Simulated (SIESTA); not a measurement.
Crystal: HfB.

```xyz
2
Lattice="0.0000 2.3100 2.3100 2.3100 0.0000 2.3100 2.3100 2.3100 0.0000" Properties=species:S:1:pos:R:3 pbc="T T T"
Hf    2.3100    2.3100    2.3100
B     0.0000    0.0000    0.0000
```

Base run:

- Program: SIESTA 5.4.2
- Functional: PBE
- Potentials or basis: PseudoDojo 0.4 standard (PBE files)
- Basis: DZP (energy shift 0.003 Ry; two zetas on semicore shells)
- Grid cutoff: 800 Ry
- Energy shift: 0.003 Ry
- k mesh: 10 × 10 × 10
- Occupations: fermi-dirac, width 0.05 eV
- Spin: no spin polarisation

Its results: band gap on the k mesh none (metal or under the smearing width); pressure 31.7 GPa.

**Question.** The run is repeated on the same cell with these changes: functional from PBE to LDA; potentials or basis from PseudoDojo 0.4 standard (PBE files) to PseudoDojo 0.4 standard (LDA files). What comes out?

**Answer.** Band gap on the k mesh none (metal or under the smearing width); pressure 19.2 GPa.

Caveats: short orbitals over semicore shells can move pressures by several GPa; the basis of atomic orbitals isn't converged, which shifts pressures, moduli and gaps; the pressure on the cell as given is tens of GPa (some runs); spin-orbit coupling is left out, which moves the levels of the heavy elements (some runs).

Wall times with 2 atoms in the input: LDA band structure, 87 s; PBE single point, 94 s. They ran on one thread of Arm Neoverse V2. Launch command of the longer: `siesta < HfB.fdf > HfB.out 2>&1`. Each time covers all that its run computed. The hosts were shared, so the times are rough.
